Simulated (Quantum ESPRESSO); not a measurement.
# Ti2CuNi (P1) in Quantum ESPRESSO: reference runs

Aim: a first look at Ti2CuNi with PBE, on the cell as given.

Everything below comes from runs of Quantum ESPRESSO 7.5. Logs are shortened: lines on timing, memory, paths and dates and some standing lists are left out, and cuts for length are marked.

## (1) Starting point

The typed cell holds 4 atoms: a = 2.874 Å, b = 4.251 Å, c = 4.523 Å, α = 90.00°, β = 90.00°, γ = 90.00°.

The cell comes from a database or a generator and needn't be the stable form of this composition.

## (2) Single point, PBE, collinear spin, ferromagnetic start

The input, pw.in:

```
&CONTROL
  calculation = 'scf'
  prefix = 'pwscf'
  outdir = './tmp'
  pseudo_dir = './pseudo'
  tprnfor = .true.
  tstress = .true.
  disk_io = 'low'
/
&SYSTEM
  ibrav = 0
  nat = 4
  ntyp = 3
  ecutwfc = 55
  ecutrho = 440
  nbnd = 39
  occupations = 'smearing'
  smearing = 'fd'
  degauss = 0.00367493
  nspin = 2
  starting_magnetization(1) = 0.0833
  starting_magnetization(2) = 0.0545
  starting_magnetization(3) = 0.0556
/
&ELECTRONS
  conv_thr = 8d-10
  electron_maxstep = 120
  mixing_beta = 0.3
/
ATOMIC_SPECIES
Ti    47.8670 ti_pbe_v1.4.uspp.F.UPF
Cu    63.5460 Cu.paw.z_11.ld1.psl.v1.0.0-low.upf
Ni    58.6934 ni_pbe_v1.4.uspp.F.UPF
CELL_PARAMETERS angstrom
   2.8737170000    0.0000000000    0.0000000000
   0.0000000000    4.2511000000    0.0000000000
   0.0000000000    0.0000000000    4.5226190000
ATOMIC_POSITIONS crystal
Ti     0.5312479900    0.0176307200    0.2167645100
Ti     0.4967592100    0.5356530700    0.7817641400
Cu     0.0062870700    0.4162167100    0.2787726500
Ni     0.9657057200    0.0304994900    0.7226987000
K_POINTS automatic
9 6 6 0 0 0
```

The input, pp_density.in:

```
&INPUTPP
  prefix = 'pwscf'
  outdir = './tmp'
  filplot = 'density.dat'
  plot_num = 0
/
&PLOT
  nfile = 1
  filepp(1) = 'density.dat'
  iflag = 3
  output_format = 6
  fileout = 'density.cube'
/
```

The input, pp_potential.in:

```
&INPUTPP
  prefix = 'pwscf'
  outdir = './tmp'
  filplot = 'potential.dat'
  plot_num = 11
/
&PLOT
  nfile = 1
  filepp(1) = 'potential.dat'
  iflag = 3
  output_format = 6
  fileout = 'potential.cube'
/
```

The input, pp_spin.in:

```
&INPUTPP
  prefix = 'pwscf'
  outdir = './tmp'
  filplot = 'spin.dat'
  plot_num = 6
/
&PLOT
  nfile = 1
  filepp(1) = 'spin.dat'
  iflag = 3
  output_format = 6
  fileout = 'spin.cube'
/
```

Potentials or basis: SSSP 1.3 efficiency PBE.

Run with:

```bash
OMP_NUM_THREADS=1 pw.x -in pw.in > pw.out
OMP_NUM_THREADS=1 pp.x -in pp_density.in > pp_density.out
OMP_NUM_THREADS=1 pp.x -in pp_potential.in > pp_potential.out
OMP_NUM_THREADS=1 pp.x -in pp_spin.in > pp_spin.out
```

pw.out:

```text
This program is part of the open-source Quantum ESPRESSO suite
     for quantum simulation of materials; please cite
         "P. Giannozzi et al., J. Phys.:Condens. Matter 21 395502 (2009);
         "P. Giannozzi et al., J. Phys.:Condens. Matter 29 465901 (2017);
         "P. Giannozzi et al., J. Chem. Phys. 152 154105 (2020);
     in publications or presentations arising from this work. More details at

     file Cu.paw.z_11.ld1.psl.v1.0.0-low.upf: wavefunction(s)  4S 3D renormalized

     G-vector sticks info
     --------------------
     sticks:   dense  smooth     PW     G-vecs:    dense   smooth      PW
     Sum        1537     753    235                58157    20537    3409

     Using Slab Decomposition

     bravais-lattice index     =            0
     lattice parameter (alat)  =       5.4305  a.u.
     unit-cell volume          =     372.8481 (a.u.)^3
     number of atoms/cell      =            4
     number of atomic types    =            3
     number of electrons       =        53.00
     number of Kohn-Sham states=           39
     kinetic-energy cutoff     =      55.0000  Ry
     charge density cutoff     =     440.0000  Ry
     scf convergence threshold =      8.0E-10
     mixing beta               =       0.3000
     number of iterations used =            8  plain     mixing
     Exchange-correlation=  SLA  PW   PBX  PBC
                           (   1   4   3   4   0   0   0)

     celldm(1)=   5.430538  celldm(2)=   0.000000  celldm(3)=   0.000000
     celldm(4)=   0.000000  celldm(5)=   0.000000  celldm(6)=   0.000000

     crystal axes: (cart. coord. in units of alat)
               a(1) = (   1.000000   0.000000   0.000000 )
               a(2) = (   0.000000   1.479304   0.000000 )
               a(3) = (   0.000000   0.000000   1.573787 )

     reciprocal axes: (cart. coord. in units 2 pi/alat)
               b(1) = (  1.000000  0.000000  0.000000 )
               b(2) = (  0.000000  0.675994  0.000000 )
               b(3) = (  0.000000  0.000000  0.635410 )

     PseudoPot. # 1 for Ti read from file:
     ti_pbe_v1.4.uspp.F.UPF
     Pseudo is Ultrasoft + core correction, Zval = 12.0
     Generated by new atomic code, or converted to UPF format
     Using radial grid of  851 points,  6 beta functions with:
                l(1) =   0
                l(2) =   0
                l(3) =   1
                l(4) =   1
                l(5) =   2
                l(6) =   2
     Q(r) pseudized with  6 coefficients,  rinner =    1.000   1.000   1.000
                                                       1.000   1.000

     PseudoPot. # 2 for Cu read from file:
     Cu.paw.z_11.ld1.psl.v1.0.0-low.upf
     Pseudo is Projector augmented-wave + core cor, Zval = 11.0
     Generated using &quot;atomic&quot; code by A. Dal Corso  v.6.3MaX
     Shape of augmentation charge: PSQ
     Using radial grid of 1199 points,  6 beta functions with:
                l(1) =   0
                l(2) =   0
                l(3) =   1
                l(4) =   1
                l(5) =   2
                l(6) =   2
     Q(r) pseudized with 0 coefficients

     PseudoPot. # 3 for Ni read from file:
     ni_pbe_v1.4.uspp.F.UPF
     Pseudo is Ultrasoft + core correction, Zval = 18.0
     Generated by new atomic code, or converted to UPF format
     Using radial grid of  865 points,  6 beta functions with:
                l(1) =   0
                l(2) =   0
                l(3) =   1
                l(4) =   1
                l(5) =   2
                l(6) =   2
     Q(r) pseudized with 10 coefficients,  rinner =    0.980   0.980   0.980
                                                       0.980   0.980

     atomic species   valence    mass     pseudopotential
     Ti               12.00    47.86700     Ti( 1.00)
     Cu               11.00    63.54600     Cu( 1.00)
     Ni               18.00    58.69340     Ni( 1.00)

     Starting magnetic structure
     atomic species   magnetization
     Ti              0.083
     Cu              0.054
     Ni              0.056

     No symmetry found

   Cartesian axes

     site n.     atom                  positions (alat units)
         1        Ti     tau(   1) = (   0.5312480   0.0260812   0.3411412  )
         2        Ti     tau(   2) = (   0.4967592   0.7923935   1.2303304  )
         3        Cu     tau(   3) = (   0.0062871   0.6157109   0.4387288  )
         4        Ni     tau(   4) = (   0.9657057   0.0451180   1.1373740  )

     number of k points=   164  Fermi-Dirac smearing, width (Ry)=  0.0037

     Number of k-points >= 100: set verbosity='high' to print them.

     Dense  grid:    58157 G-vectors     FFT dimensions: (  40,  54,  60)

     Smooth grid:    20537 G-vectors     FFT dimensions: (  25,  40,  45)

     Check: negative core charge=   -0.000006
     Generating pointlists ...
     new r_m :   0.3149 (alat units)  1.7102 (a.u.) for type    1
     new r_m :   0.3149 (alat units)  1.7102 (a.u.) for type    2
     new r_m :   0.3607 (alat units)  1.9585 (a.u.) for type    3

     Initial potential from superposition of free atoms

     starting charge      48.9997, renormalised to      53.0000

     negative rho (up, down):  1.378E-03 1.165E-03
     Starting wfcs are   42 randomized atomic wfcs

     Self-consistent Calculation

     iteration #  1     ecut=    55.00 Ry     beta= 0.30
     Davidson diagonalization with overlap
     ethr =  1.00E-02,  avg # of iterations =  3.2

     negative rho (up, down):  2.914E-04 3.014E-04

     total energy              =    -751.76300667 Ry
     estimated scf accuracy    <     111.61240479 Ry

     total magnetization       =     1.11 Bohr mag/cell
     absolute magnetization    =     1.12 Bohr mag/cell

     iteration #  2     ecut=    55.00 Ry     beta= 0.30
     Davidson diagonalization with overlap
     ethr =  1.00E-02,  avg # of iterations =  3.4

     negative rho (up, down):  4.471E-04 4.528E-04
[... 349 lines left out ...]
     total energy              =    -794.88561064 Ry
     estimated scf accuracy    <          9.1E-10 Ry

     total magnetization       =     0.00 Bohr mag/cell
     absolute magnetization    =     0.00 Bohr mag/cell

     iteration # 32     ecut=    55.00 Ry     beta= 0.30
     Davidson diagonalization with overlap
     ethr =  1.72E-12,  avg # of iterations =  2.4

     negative rho (up, down):  7.174E-04 7.174E-04

     Magnetic moment per site  (integrated on atomic sphere of radius R)
     atom   1 (R=0.315)  charge=  9.2729  magn=  0.0003
     atom   2 (R=0.315)  charge=  9.2122  magn= -0.0001
     atom   3 (R=0.315)  charge=  9.1530  magn=  0.0000
     atom   4 (R=0.361)  charge= 16.7816  magn=  0.0001

     End of self-consistent calculation

     Number of k-points >= 100: set verbosity='high' to print the bands.

     the Fermi energy is    14.9172 ev

!    total energy              =    -794.88561064 Ry
     estimated scf accuracy    <          3.5E-10 Ry
     smearing contrib. (-TS)   =      -0.00296069 Ry
     internal energy E=F+TS    =    -794.88264995 Ry

     The total energy is F=E-TS. E is the sum of the following terms:
     one-electron contribution =    -348.09974919 Ry
     hartree contribution      =     209.79033302 Ry
     xc contribution           =    -116.30114968 Ry
     ewald contribution        =    -450.38771327 Ry
     one-center paw contrib.   =     -89.88437084 Ry

     total magnetization       =     0.00 Bohr mag/cell
     absolute magnetization    =     0.00 Bohr mag/cell

     convergence has been achieved in  32 iterations

     negative rho (up, down):  7.174E-04 7.174E-04

     Forces acting on atoms (cartesian axes, Ry/au):

     atom    1 type  1   force =    -0.02439822   -0.13061468    0.01088371
     atom    2 type  1   force =    -0.00869957   -0.00613605   -0.03063174
     atom    3 type  2   force =     0.01474221    0.12902430    0.02669115
     atom    4 type  3   force =     0.01835558    0.00772642   -0.00694312

     Total force =     0.191957     Total SCF correction =     0.000026

     Computing stress (Cartesian axis) and pressure

     negative rho (up, down):  7.174E-04 7.174E-04
          total   stress  (Ry/bohr**3)                   (kbar)     P=       84.10
   0.00067976   0.00013930   0.00004963          100.00       20.49        7.30
   0.00013930   0.00105210   0.00009126           20.49      154.77       13.42
   0.00004963   0.00009126  -0.00001673            7.30       13.42       -2.46

=------------------------------------------------------------------------------=
   JOB DONE.
=------------------------------------------------------------------------------=
```

pp_density.out:

```text
This program is part of the open-source Quantum ESPRESSO suite
     for quantum simulation of materials; please cite
         "P. Giannozzi et al., J. Phys.:Condens. Matter 21 395502 (2009);
         "P. Giannozzi et al., J. Phys.:Condens. Matter 29 465901 (2017);
         "P. Giannozzi et al., J. Chem. Phys. 152 154105 (2020);
     in publications or presentations arising from this work. More details at

     file Cu.paw.z_11.ld1.psl.v1.0.0-low.upf: wavefunction(s)  4S 3D renormalized

     IMPORTANT: XC functional enforced from input :
     Exchange-correlation= PBE
                           (   1   4   3   4   0   0   0)
     Any further DFT definition will be discarded
     Please, verify this is what you really want

     G-vector sticks info
     --------------------
     sticks:   dense  smooth     PW     G-vecs:    dense   smooth      PW
     Sum        1537     753    235                58157    20537    3409

     Using Slab Decomposition

     Check: negative core charge=   -0.000006

     negative rho (up, down):  7.174E-04 7.174E-04

     Calling punch_plot, plot_num =   0
     Writing data to file  density.dat
     Reading data from file  density.dat

     Writing data to be plotted to file density.cube
     Plot Type: 3D                     Output format: Gaussian cube

=------------------------------------------------------------------------------=
   JOB DONE.
=------------------------------------------------------------------------------=
```

pp_potential.out:

```text
This program is part of the open-source Quantum ESPRESSO suite
     for quantum simulation of materials; please cite
         "P. Giannozzi et al., J. Phys.:Condens. Matter 21 395502 (2009);
         "P. Giannozzi et al., J. Phys.:Condens. Matter 29 465901 (2017);
         "P. Giannozzi et al., J. Chem. Phys. 152 154105 (2020);
     in publications or presentations arising from this work. More details at

     file Cu.paw.z_11.ld1.psl.v1.0.0-low.upf: wavefunction(s)  4S 3D renormalized

     IMPORTANT: XC functional enforced from input :
     Exchange-correlation= PBE
                           (   1   4   3   4   0   0   0)
     Any further DFT definition will be discarded
     Please, verify this is what you really want

     G-vector sticks info
     --------------------
     sticks:   dense  smooth     PW     G-vecs:    dense   smooth      PW
     Sum        1537     753    235                58157    20537    3409

     Using Slab Decomposition

     Check: negative core charge=   -0.000006

     negative rho (up, down):  7.174E-04 7.174E-04

     Calling punch_plot, plot_num =  11
     Writing data to file  potential.dat
     Reading data from file  potential.dat

     Writing data to be plotted to file potential.cube
     Plot Type: 3D                     Output format: Gaussian cube

=------------------------------------------------------------------------------=
   JOB DONE.
=------------------------------------------------------------------------------=
```

It took 12 min on 1 thread of AMD EPYC 9R14 (Zen 4), shared host; peak memory 0.75 GiB.

What came out:

| Property | Result |
| --- | --- |
| Free energy | -10814.9697 eV |
| Pressure | 8.4 GPa |
| Largest force | 3.428 eV/Å |
| Band gap on the k mesh | none (metal or under the smearing width) |
| Net moment | 0.00 μB per cell |
| Absolute moment | 0.00 μB per cell |
| Valence electrons inside the program's atomic spheres | Ti 9.27, 9.21; Cu 9.15; Ni 16.78 |

Forces on the atoms (eV/Å):
```
Ti  -0.627 -3.358  0.280
Ti  -0.224 -0.158 -0.788
Cu   0.379  3.317  0.686
Ni   0.472  0.199 -0.179
```

Levels at points of the mesh, in eV from the Fermi level:
Spin up:
```csv
k point,band 22,band 23,band 24,band 25,band 26,band 27,band 28,band 29,band 30,band 31
"(0.00, 0.00, 0.00)",-2.13,-1.87,-1.66,-0.64,-0.11,0.11,0.28,0.99,2.11,2.27
"(0.00, 0.00, -0.50)",-2.22,-2.12,-1.77,-0.73,-0.17,0.01,0.21,0.74,1.20,1.87
"(0.00, -0.50, 0.00)",-2.13,-1.89,-1.79,-0.80,-0.51,-0.23,0.38,0.53,1.09,1.73
"(0.00, -0.50, -0.50)",-2.11,-1.84,-1.77,-1.72,-1.29,-0.59,-0.25,0.76,0.91,1.24
```
Spin down:
```tsv
k point	band 22	band 23	band 24	band 25	band 26	band 27	band 28	band 29	band 30	band 31
(0.00, 0.00, 0.00)	-2.13	-1.87	-1.66	-0.64	-0.11	0.11	0.28	0.99	2.11	2.27
(0.00, 0.00, -0.50)	-2.22	-2.12	-1.77	-0.73	-0.17	0.01	0.21	0.74	1.20	1.87
(0.00, -0.50, 0.00)	-2.13	-1.89	-1.79	-0.80	-0.51	-0.23	0.38	0.53	1.09	1.73
(0.00, -0.50, -0.50)	-2.11	-1.84	-1.77	-1.72	-1.29	-0.59	-0.25	0.76	0.91	1.24
```

Caveat: forces of over 1 eV/Å show positions far from the minimum, so gaps and moduli don't describe the material at rest.
